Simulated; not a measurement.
# TaSi2: elastic constants, part 3 of 3

Aim: for TaSi2, relax the cell, tighten the relaxation for response calculations and compute the elastic constants.

DFT LDA, scalar-relativistic, plane waves, PAW. The steps go on from the part before.

## 5. Strained cells: the elastic tensor

The input, input.yaml:

```yaml
crystal:
  lattice:
    - [4.7300777262, 0.0, 0.0]
    - [-2.3650388631, 4.0963674728, 0.0]
    - [0.0, 0.0, 6.5251732889]
  atoms:
    - { symbol: Ta, position: [0.5, 0.0, 0.0] }
    - { symbol: Ta, position: [0.5, 0.5, 0.6666666667] }
    - { symbol: Ta, position: [0.0, 0.5, 0.3333333333] }
    - { symbol: Si, position: [0.1598341593, 0.3196683186, 0.0] }
    - { symbol: Si, position: [0.8401658407, 0.1598341593, 0.6666666667] }
    - { symbol: Si, position: [0.6803316814, 0.8401658407, 0.3333333333] }
    - { symbol: Si, position: [0.8401658407, 0.6803316814, 0.0] }
    - { symbol: Si, position: [0.1598341593, 0.8401658407, 0.6666666667] }
    - { symbol: Si, position: [0.3196683186, 0.1598341593, 0.3333333333] }
basis:
  ecutwfc: 420
kpoints:
  mp_grid: { grid: [12, 12, 6] }
hamiltonian:
  xc: lda
scf:
  occupations: { method: fermi_dirac, width: 0.15 }
output:
  forces: true
  stress: true
  eigenvalues: true
elastic:
  mode: relaxed_ion
  amplitude: 0.005
  stencil: two_point
```

Command:

```bash
$ dft run input.yaml --threads 4 --pin off --max-ram 12288MiB --backend cpu --events-out ev --progress --plain --runs-dir out
```

What it wrote:

```text
Warning: RAYON_NUM_THREADS=4 ignored (pool sized by the plan → 4); use --threads N
band count auto-derived: 44 (N_el = 63.0; filled up to band 32; 41 by the electrons, moments and atoms)
Engine: dft, x86_64-unknown-linux-gnu
Pseudopotentials: kind: paw
Pseudopotential: Ta, paw, valence charge 13, recommended cutoff 420 eV (normal), Ta.paw
Pseudopotential: Si, paw, valence charge 4, recommended cutoff 420 eV (normal), Si.paw
Functional definition: SPW92
  exchange = slater_x
  correlation = pw_c
Crystal: 9 atoms, lattice volume = 126.433 Å³
Basis set: ecut = 420 eV, 2499 PW (Γ)
Bands: 44, of which v1, the nominal top of the filled ones, is band 32 counted from 1 (31 counted from 0)
Symmetry: 12 space group operations
Space group: P6422 (ITA 181), of the structure as read, at distance tolerance 5.0e-5 Å
k-points: 76 of 864 (time reversal used)
Non-local potential: Ta, projectors of the file, l = 0: 3, l = 1: 2, l = 2: 2, l = 3: 1
Non-local potential: Si, projectors of the file, l = 0: 2, l = 1: 2, l = 2: 2
PAW form: soft (Blöchl's): semilocal exchange-correlation on the pseudo side does not see the compensation charge
PAW frozen core: Ta, regenerated for the run's functional, and the local potential with it (the file was generated under x = pbe(κ = 0.804, μ = 0.2195149727645171), c = pbe(β = 0.06672455060314922))
PAW frozen core: Si, regenerated for the run's functional, and the local potential with it (the file was generated under x = pbe(κ = 0.804, μ = 0.2195149727645171), c = pbe(β = 0.06672455060314922))
PAW one-centre angular grid: Ta, 590 points (default); XC on 64 Gauss nodes
PAW one-centre angular grid: Si, 110 points (default); XC on 64 Gauss nodes
Initial density: superposition of atomic densities (neutral atoms: chi_scale 0, normalization atom), corrected by the library's trained network
Initial wavefunctions: pseudopotential atomic-orbital guess
Functional: x = slater, c = lda
SCF iter   1: F=—  HF=-32704.971175 eV  |F-HF|=—  |Δ(HF+E_count)|=         —  Δρ=7.43e-3  dr2=8.59e-2  ethr=1.77e-3  ⟨swp⟩=7.2  Hψ=15674  notcnv=0
preconditioner: auto → Kerker (q_TF=auto, 2.429 Å⁻¹)  [metal: Δε(μ)=0.032 eV  Ē_g=7.942 eV  σ=0.150 eV  W_gap=0.05  n_scr=22 (ndim 8)  ℏωp=20.6 eV  f_vac=0.000  D(μ)=2.96/eV (n_scr^D=22)]
SCF iter   2: F=—  HF=-32704.954680 eV  |F-HF|=—  |Δ(HF+E_count)|=   1.65e-2  Δρ=3.88e-3  dr2=1.62e-2  ethr=1.36e-4  ⟨swp⟩=1.4  Hψ=4032  notcnv=0
SCF iter   3: F=—  HF=-32704.950730 eV  |F-HF|=—  |Δ(HF+E_count)|=   3.95e-3  Δρ=9.80e-4  dr2=1.10e-3  ethr=2.56e-5  ⟨swp⟩=2.3  Hψ=4131  notcnv=0
SCF iter   4: F=—  HF=-32704.950381 eV  |F-HF|=—  |Δ(HF+E_count)|=   3.48e-4  Δρ=1.28e-4  dr2=1.96e-5  ethr=1.75e-6  ⟨swp⟩=2.1  Hψ=4559  notcnv=0
SCF iter   5: F=—  HF=-32704.950374 eV  |F-HF|=—  |Δ(HF+E_count)|=   7.59e-6  Δρ=1.33e-5  dr2=1.85e-7  ethr=3.11e-8  ⟨swp⟩=2.0  Hψ=4872  notcnv=0
SCF iter   6: F=—  HF=-32704.950380 eV  |F-HF|=—  |Δ(HF+E_count)|=   5.78e-6  Δρ=2.12e-6  dr2=8.48e-9  ethr=2.93e-10  ⟨swp⟩=2.5  Hψ=4861  notcnv=0
SCF iter   7: F=—  HF=-32704.950380 eV  |F-HF|=—  |Δ(HF+E_count)|=   2.08e-9  Δρ=2.17e-7  dr2=4.11e-11  ethr=1.35e-11  ⟨swp⟩=2.0  Hψ=4725  notcnv=0
SCF iter   8: F=—  HF=-32704.950380 eV  |F-HF|=—  |Δ(HF+E_count)|=  1.09e-11  Δρ=3.05e-8  dr2=1.12e-12  ethr=6.53e-14 (applied; sched 1.00e-12)  ⟨swp⟩=2.1  Hψ=4941  notcnv=0
SCF iter   9: F=-32704.950380 eV  HF=-32704.950380 eV  |F-HF|=7.28e-12  |Δ(HF+E_count)|=  1.46e-11  Δρ=4.96e-9  dr2=3.88e-14  ethr=1.00e-12  ⟨swp⟩=5.3  Hψ=12038  notcnv=0
SCF 1 converged in 9 iterations: F = -32704.950380 eV  dr2 = 3.88e-14
Crystal: 9 atoms, lattice volume = 125.800 Å³
Basis set: ecut = 420 eV, 2467 PW (Γ)
Symmetry: 4 space group operations
k-points: 172 of 864 (time reversal used)
Initial density: handed on by an earlier stage of this run
Initial wavefunctions: pseudopotential atomic-orbital guess (no wavefunctions were taken with the density)
iter 1 solved again at ethr=6.30e-5 eV; its pass at ethr=3.10e-3 eV (dr2=3.97e-2 eV) is discarded
SCF iter   1: F=—  HF=-32704.964175 eV  |F-HF|=—  |Δ(HF+E_count)|=         —  Δρ=5.92e-3  dr2=4.28e-2  ethr=6.30e-5  ⟨swp⟩=1.0  Hψ=44538  notcnv=0
preconditioner: auto → Kerker (q_TF=auto, 2.431 Å⁻¹)  [metal: Δε(μ)=0.021 eV  Ē_g=8.018 eV  σ=0.150 eV  W_gap=0.03  n_scr=22 (ndim 8)  ℏωp=20.7 eV  f_vac=0.000  D(μ)=2.95/eV (n_scr^D=22)]
SCF iter   2: F=—  HF=-32704.950527 eV  |F-HF|=—  |Δ(HF+E_count)|=   1.36e-2  Δρ=2.90e-3  dr2=9.28e-3  ethr=6.30e-5  ⟨swp⟩=2.6  Hψ=12901  notcnv=0
SCF iter   3: F=—  HF=-32704.946448 eV  |F-HF|=—  |Δ(HF+E_count)|=   4.08e-3  Δρ=3.80e-4  dr2=2.08e-4  ethr=1.47e-5  ⟨swp⟩=2.3  Hψ=12047  notcnv=0
SCF iter   4: F=—  HF=-32704.946362 eV  |F-HF|=—  |Δ(HF+E_count)|=   8.53e-5  Δρ=6.87e-5  dr2=6.69e-6  ethr=3.30e-7  ⟨swp⟩=2.4  Hψ=12798  notcnv=0
SCF iter   5: F=—  HF=-32704.946360 eV  |F-HF|=—  |Δ(HF+E_count)|=   2.37e-6  Δρ=2.01e-5  dr2=1.07e-6  ethr=1.06e-8  ⟨swp⟩=2.4  Hψ=10725  notcnv=0
SCF iter   6: F=—  HF=-32704.946365 eV  |F-HF|=—  |Δ(HF+E_count)|=   5.01e-6  Δρ=3.63e-6  dr2=3.16e-8  ethr=1.70e-9  ⟨swp⟩=2.3  Hψ=10716  notcnv=0
SCF iter   7: F=—  HF=-32704.946365 eV  |F-HF|=—  |Δ(HF+E_count)|=   6.04e-9  Δρ=6.89e-7  dr2=1.31e-9  ethr=5.01e-11  ⟨swp⟩=1.9  Hψ=9793  notcnv=0
SCF iter   8: F=—  HF=-32704.946365 eV  |F-HF|=—  |Δ(HF+E_count)|=  2.62e-10  Δρ=1.09e-7  dr2=2.63e-11  ethr=2.07e-12  ⟨swp⟩=2.1  Hψ=10014  notcnv=0
SCF iter   9: F=—  HF=-32704.946365 eV  |F-HF|=—  |Δ(HF+E_count)|=  3.64e-12  Δρ=1.73e-8  dr2=4.28e-13  ethr=4.18e-14 (applied; sched 1.00e-12)  ⟨swp⟩=2.2  Hψ=11156  notcnv=0
SCF iter  10: F=-32704.946365 eV  HF=-32704.946365 eV  |F-HF|=1.46e-11  |Δ(HF+E_count)|=  3.64e-12  Δρ=2.13e-9  dr2=5.29e-15  ethr=1.00e-12  ⟨swp⟩=4.0  Hψ=22709  notcnv=0
SCF 2 converged in 10 iterations: F = -32704.946365 eV  dr2 = 5.29e-15
relax step   1: F+E_penalty+E_count = -32704.94636487 eV  Δ(F+E_penalty+E_count) = +0.000e0 eV  max|allowed force component| = 2.449e-2 eV/Å  Δτ_max = 0.0000 Å  (10 SCF iters, accepted)
[... from here on, the SCF cycles and remarks between the steps are left out ...]
relax step   2: F+E_penalty+E_count = -32704.94643354 eV  Δ(F+E_penalty+E_count) = -6.867e-5 eV  max|allowed force component| = 1.149e-2 eV/Å  Δτ_max = 0.0019 Å  (8 SCF iters, accepted)
relax step   3: F+E_penalty+E_count = -32704.94644486 eV  Δ(F+E_penalty+E_count) = -1.132e-5 eV  max|allowed force component| = 8.867e-4 eV/Å  Δτ_max = 0.0006 Å  (8 SCF iters, accepted)
relax step   4: F+E_penalty+E_count = -32704.94644514 eV  Δ(F+E_penalty+E_count) = -2.842e-7 eV  max|allowed force component| = 2.416e-4 eV/Å  Δτ_max = 0.0001 Å  (7 SCF iters, accepted)
relax step   5: F+E_penalty+E_count = -32704.94644516 eV  Δ(F+E_penalty+E_count) = -1.338e-8 eV  max|allowed force component| = 1.751e-5 eV/Å  Δτ_max = 0.0000 Å  (6 SCF iters, accepted)
relax step   1: F+E_penalty+E_count = -32704.94648433 eV  Δ(F+E_penalty+E_count) = +0.000e0 eV  max|allowed force component| = 2.511e-2 eV/Å  Δτ_max = 0.0000 Å  (10 SCF iters, accepted)
relax step   2: F+E_penalty+E_count = -32704.94656205 eV  Δ(F+E_penalty+E_count) = -7.772e-5 eV  max|allowed force component| = 7.481e-4 eV/Å  Δτ_max = 0.0014 Å  (8 SCF iters, accepted)
relax step   3: F+E_penalty+E_count = -32704.94656218 eV  Δ(F+E_penalty+E_count) = -1.259e-7 eV  max|allowed force component| = 4.526e-5 eV/Å  Δτ_max = 0.0001 Å  (7 SCF iters, accepted)
relax step   1: F+E_penalty+E_count = -32704.94551842 eV  Δ(F+E_penalty+E_count) = +0.000e0 eV  max|allowed force component| = 1.696e-2 eV/Å  Δτ_max = 0.0000 Å  (9 SCF iters, accepted)
relax step   2: F+E_penalty+E_count = -32704.94558011 eV  Δ(F+E_penalty+E_count) = -6.170e-5 eV  max|allowed force component| = 1.058e-3 eV/Å  Δτ_max = 0.0011 Å  (7 SCF iters, accepted)
relax step   3: F+E_penalty+E_count = -32704.94558035 eV  Δ(F+E_penalty+E_count) = -2.403e-7 eV  max|allowed force component| = 1.916e-6 eV/Å  Δτ_max = 0.0001 Å  (6 SCF iters, accepted)
relax step   1: F+E_penalty+E_count = -32704.94561792 eV  Δ(F+E_penalty+E_count) = +0.000e0 eV  max|allowed force component| = 1.643e-2 eV/Å  Δτ_max = 0.0000 Å  (9 SCF iters, accepted)
relax step   2: F+E_penalty+E_count = -32704.94567685 eV  Δ(F+E_penalty+E_count) = -5.893e-5 eV  max|allowed force component| = 2.722e-4 eV/Å  Δτ_max = 0.0012 Å  (7 SCF iters, accepted)
relax step   3: F+E_penalty+E_count = -32704.94567687 eV  Δ(F+E_penalty+E_count) = -1.619e-8 eV  max|allowed force component| = 4.934e-7 eV/Å  Δτ_max = 0.0000 Å  (5 SCF iters, accepted)
relax step   1: F+E_penalty+E_count = -32704.94873027 eV  Δ(F+E_penalty+E_count) = +0.000e0 eV  max|allowed force component| = 2.786e-2 eV/Å  Δτ_max = 0.0000 Å  (10 SCF iters, accepted)
relax step   2: F+E_penalty+E_count = -32704.94888574 eV  Δ(F+E_penalty+E_count) = -1.555e-4 eV  max|allowed force component| = 2.551e-2 eV/Å  Δτ_max = 0.0042 Å  (8 SCF iters, accepted)
relax step   3: F+E_penalty+E_count = -32704.94896358 eV  Δ(F+E_penalty+E_count) = -7.785e-5 eV  max|allowed force component| = 2.496e-3 eV/Å  Δτ_max = 0.0018 Å  (8 SCF iters, accepted)
relax step   4: F+E_penalty+E_count = -32704.94896627 eV  Δ(F+E_penalty+E_count) = -2.689e-6 eV  max|allowed force component| = 4.669e-4 eV/Å  Δτ_max = 0.0003 Å  (7 SCF iters, accepted)
relax step   5: F+E_penalty+E_count = -32704.94896545 eV  Δ(F+E_penalty+E_count) = +8.218e-7 eV  max|allowed force component| = 2.081e-3 eV/Å  Δτ_max = 0.0003 Å  (6 SCF iters, rejected (line search))
relax step   6: F+E_penalty+E_count = -32704.94896631 eV  Δ(F+E_penalty+E_count) = -3.325e-8 eV  max|allowed force component| = 2.912e-5 eV/Å  Δτ_max = 0.0000 Å  (6 SCF iters, accepted)
relax step   1: F+E_penalty+E_count = -32704.94873027 eV  Δ(F+E_penalty+E_count) = +0.000e0 eV  max|allowed force component| = 2.786e-2 eV/Å  Δτ_max = 0.0000 Å  (10 SCF iters, accepted)
relax step   2: F+E_penalty+E_count = -32704.94896615 eV  Δ(F+E_penalty+E_count) = -2.359e-4 eV  max|allowed force component| = 9.648e-4 eV/Å  Δτ_max = 0.0028 Å  (8 SCF iters, accepted)
relax step   3: F+E_penalty+E_count = -32704.94896631 eV  Δ(F+E_penalty+E_count) = -1.510e-7 eV  max|allowed force component| = 7.684e-5 eV/Å  Δτ_max = 0.0001 Å  (7 SCF iters, accepted)
relax step   4: F+E_penalty+E_count = -32704.94896631 eV  Δ(F+E_penalty+E_count) = -1.153e-9 eV  max|allowed force component| = 1.168e-5 eV/Å  Δτ_max = 0.0000 Å  (5 SCF iters, accepted)
iter 1 solved again at ethr=1.00e-12 eV; its pass at ethr=3.10e-3 eV (dr2=1.12e-13 eV) is discarded
SCF iter   1: F=—  HF=-32704.948966 eV  |F-HF|=—  |Δ(HF+E_count)|=         —  Δρ=5.65e-9  dr2=7.18e-14  ethr=1.00e-12  ⟨swp⟩=2.5  Hψ=45786  notcnv=0
SCF iter   2: F=-32704.948966 eV  HF=-32704.948966 eV  |F-HF|=0.00e0  |Δ(HF+E_count)|=  3.64e-12  Δρ=3.02e-9  dr2=2.56e-14  ethr=1.00e-12  ⟨swp⟩=4.4  Hψ=33442  notcnv=0
SCF 31 converged in 2 iterations: F = -32704.948966 eV  dr2 = 2.56e-14
SCF converged after 9 iterations
Free energy (F): -32704.950380 eV
Harris-Foulkes:  -32704.950380 eV  (|F-HF|=7.28e-12)
Internal energy: -32704.742220 eV  (E = F + TS)
E sigma→0 (E₀):  -32704.846300 eV
Entropy (-TS):   -0.208160 eV (-23.129 meV/atom)
Fermi energy:    15.400840 eV
--- Per-component energies (eV) ---
  E_band       = -240.448507
  E_kinetic    = 1372.000867
  E_local      = -2315.450627  (includes V_loc(G=0)·N_el)
  E_nonlocal   = 221.852330
  E_hartree    = 885.786885
  E_xc         = -994.916921
  E_vxc        = -915.230935  (∫ρ·V_xc dr)
  E_paw        = -27365.651028  (= ΣΔE_a)
  E_vpaw       = -375.194400  (= ΣTr[D̂ρ^β])
  E_aug_tail   = 0.000484  (compensation charges beyond the density's cutoff)
  E_ewald      = -4509.646902
  E_core_change = 1.282693  (= ΣΔE_core)
  E_smearing   = -0.208160  (= −TS)
  E_closure    = -0.000000  (closes the sum)
  Σ components = -32704.950380   (vs F -32704.950380, Δ=0.00e0)
--- Forces (eV/Å), atoms counted from 1 ---
  atom   1  Ta     0.00000000    -0.00000000    -0.00000000
  atom   2  Ta    -0.00000000     0.00000000     0.00000000
  atom   3  Ta    -0.00000000     0.00000000    -0.00000000
  atom   4  Si     0.00000000     0.00002629    -0.00000000
  atom   5  Si    -0.00002277     0.00001314     0.00000000
  atom   6  Si    -0.00002277    -0.00001314    -0.00000000
  atom   7  Si     0.00000000    -0.00002629    -0.00000000
  atom   8  Si     0.00002277    -0.00001314     0.00000000
  atom   9  Si     0.00002277     0.00001314    -0.00000000
  max |Σ_I F_I| component: 4.11e-17 eV/Å
--- Stress (GPa, compression-positive) ---
        0.001621       0.000000      -0.000000
        0.000000       0.001621      -0.000000
        0.000000       0.000000      -0.005661
  P = ⅓ Tr σ = -0.0008 GPa (-0.008 kbar)
--- Band table (eV; the first three rows and the last of 76) ---
  k-point 0: bands = ["-52.0885", "-52.0708", "-52.0708", "-18.8185", "-18.8185", "-18.8029", "-18.7414", "-18.7414", "-18.6355", "-18.6339", "-18.6143", "-18.6143", "1.8989", "5.2573", "5.2573", "8.7688", "9.4827", "9.4827", "9.5101", "9.5101", "10.5998", "11.4796", "11.4796", "11.8705", "12.8517", "12.8517", "12.9266", "12.9266", "13.0508", "13.1818", "13.1818", "13.9921", "16.1129", "18.5282", "18.5282", "18.9753", "19.0717", "19.0840", "19.4190", "19.4190", "19.5802", "19.5802", "19.9671", "20.2080"]
[... 3 lines left out ...]
--- Elastic constants: 3 strain directions × 2 members + reference (group order 12) ---
  dense FFT box of the reference and of every strained cell: 32×32×45
  strains applied: 11, 33, 23; error gains: componentwise 1.00 (the most a stress slope's error grows in a printed constant), spectral 1.41 (1 for all six strains in a standard setting)
  C = ∂σ_k/∂η_j (tension-positive GPa; Voigt order 11 22 33 23 13 12):
       393.096     80.103    101.751      0.000     -0.000     -0.000
        80.103    393.096    101.751      0.000      0.000     -0.000
       101.736    101.736    480.920     -0.000     -0.000     -0.000
         0.000     -0.000      0.000    143.212      0.000      0.000
        -0.000     -0.000     -0.000     -0.000    143.212      0.000
         0.000     -0.000      0.000     -0.000      0.000    156.496
  reference stress σ⁰ (GPa):     -0.002     -0.002      0.006     -0.000     -0.000     -0.000
  C* (energy form; C + prestress term) asymmetry max|C*_kj − C*_jk| = 7.762e-3 GPa — a small one proves nothing (zero by symmetry where the batch's group is 432, −43m or m−3m); a large one is finite-difference/SCF noise where every solve meets its electron count
  moduli (Voigt/Reuss/Hill, GPa): K = 203.81/201.22/202.52   G = 154.15/153.11/153.63   E = 367.87   ν = 0.197
  mechanically stable: yes (min eigenvalue of sym C = 143.21 GPa)
  strain η (Voigt 11):  stress-route row diagonal C_11 = 393.10 GPa, energy-path curvature d²(F+E_count+ΔE)/dδ²/Ω₀ = 393.07 GPa
         δ    σ_11 (GPa)             F (eV)   n_scf  n_hpsi   n_pw
    -5.000e-3      -2.0052      -32704.9464452       2   58323   2480   relax 5 steps, max|allowed force component| 1.75e-5 eV/Å
     5.000e-3       1.9257      -32704.9465622       2   58271   2510   relax 3 steps, max|allowed force component| 4.53e-5 eV/Å
  strain η (Voigt 33):  stress-route row diagonal C_33 = 480.92 GPa, energy-path curvature d²(F+E_count+ΔE)/dδ²/Ω₀ = 480.87 GPa
         δ    σ_33 (GPa)             F (eV)   n_scf  n_hpsi   n_pw
    -5.000e-3      -2.4488      -32704.9455804       2   25722   2490   relax 3 steps, max|allowed force component| 1.92e-6 eV/Å
     5.000e-3       2.3604      -32704.9456769       2   25695   2514   relax 3 steps, max|allowed force component| 4.93e-7 eV/Å
  strain η (Voigt 23):  stress-route row diagonal C_44 = 143.21 GPa, energy-path curvature d²(F+E_count+ΔE)/dδ²/Ω₀ = 143.22 GPa
         δ    σ_23 (GPa)             F (eV)   n_scf  n_hpsi   n_pw
    -5.000e-3      -0.7161      -32704.9489663       2   81976   2490   relax 6 steps, max|allowed force component| 2.91e-5 eV/Å
     5.000e-3       0.7161      -32704.9489663       2   82125   2490   relax 4 steps, max|allowed force component| 1.17e-5 eV/Å
```

Wall time 18 min (4 threads of Intel Xeon at 2.50GHz (Skylake/Cascade Lake), shared host); peak memory 1.3 GiB.

Derived from the tensor and the density, 9.343 g/cm³, with v_l = √((B+4G/3)/ρ), v_t = √(G/ρ), v_m = [(2/v_t³+1/v_l³)/3]^(−1/3) and Θ = (ħ/k_B)·v_m·(6π²n/V)^(1/3):

| quantity | value |
| --- | --- |
| bulk modulus B | 202.5 GPa |
| shear modulus G | 153.6 GPa |
| B/G | 1.32 |
| universal anisotropy index | 0.05 |
| sound speeds v_l, v_t | 6603, 4055 m/s |
| Debye temperature Θ | 552 K |

Young's modulus by Cartesian direction:

```tsv
direction	E (GPa)
(1, 0, 0)	362
(0, 1, 0)	362
(0, 0, 1)	437
(1, 1, 0)	362
(1, 0, 1)	362
(0, 1, 1)	362
(1, 1, 1)	355
```

## 6. Summary of results

The summary covers parts 1 to 3. Changes of volume or cell count from the first structure of part 1.

| quantity | value |
| --- | --- |
| relaxed cell | a = 4.730 Å, b = 4.730 Å, c = 6.525 Å, α = 90.00°, β = 90.00°, γ = 120.00° |
| space group (0.01 Å) | P6_422 (No. 181) |
| volume | 14.05 Å³/atom |
| formation energy (elements from runs with the same settings, not shown) | -0.57 eV/atom |
| C11, C12, C44 (relaxed-ion) | 393, 80, 143 GPa |
| C33, C13, C66 (relaxed-ion) | 481, 102, 156 GPa |
| B, G, E (Hill) (relaxed-ion) | 203, 154, 368 GPa |
| Poisson ratio (relaxed-ion) | 0.20 |
| Debye temperature | 552 K |

The relaxed volume is 2.9 % smaller than at the start. LDA usually gives cells that are too small. The tensor is positive definite (least eigenvalue 143 GPa), so the crystal resists every homogeneous strain. B/G = 1.32 lies under 1.75, which by Pugh's rule of thumb suggests brittle behaviour; Young's modulus ranges from about 355 to 437 GPa with direction. The runs treat Ta without spin-orbit coupling.
